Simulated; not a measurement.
**Li in [He] 2s1: an all-electron calculation**

Wanted: eigenvalues, radial structure and energy terms of neutral lithium.

Program: a radial shooting solver on a logarithmic mesh, Libxc functionals. Level of theory: scalar-relativistic Kohn-Sham, LDA (Slater exchange, Perdew-Wang correlation), spin-polarised, spherical densities, finite nucleus; open shells are filled with parallel spins first. These are calculated values, not measurements, unless marked.

## (1) Starting point

* element: lithium (Z = 3)
* charge: 0
* electrons: 3
* configuration: [He] 2s1
* nuclear rms radius: 2.444 fm

Outer shells as boxes (Hund's rule):

Li
```
[He] core
2s [↑ ]
```

## (2) The calculation

Input:

```text
Z 3
configuration [He] 2s1 2p0 3s0 3d0
relativity scalar-relativistic
functional lda,pw
spin polarised
nucleus finite rms 2.444 fm
c 137.035999084
```

**Question.** What will this run give?

**Answer**, as computed:

| quantity | value |
| --- | --- |
| total energy | -7.34408 hartree |
| exchange-correlation share of it | 22.67 % |
| −T/E | 0.9874 |
| highest occupied level | 2s up, -3.165 eV |
| most extended occupied level | 2s up, <r> = 3.82 bohr |
| radius at density 0.001 e/bohr³ | 4.16 bohr |
| maxima of the radial density | 2 |
| ionisation energy, NIST | 5.392 (exp.) eV |

2 principal shells are occupied and 2 maxima appear in the radial density. Minus the highest eigenvalue, 3.165 eV, is 59 % of the tabulated ionisation energy (5.392 eV); the potential of a semilocal functional falls off too fast, so its top eigenvalue is too shallow. 

**Sources of the measured values.**

NIST reports: ionisation energy of Li 5.39171 eV.

Timing: the run behind this took 0.07 s of wall time on one thread (processor not recorded).
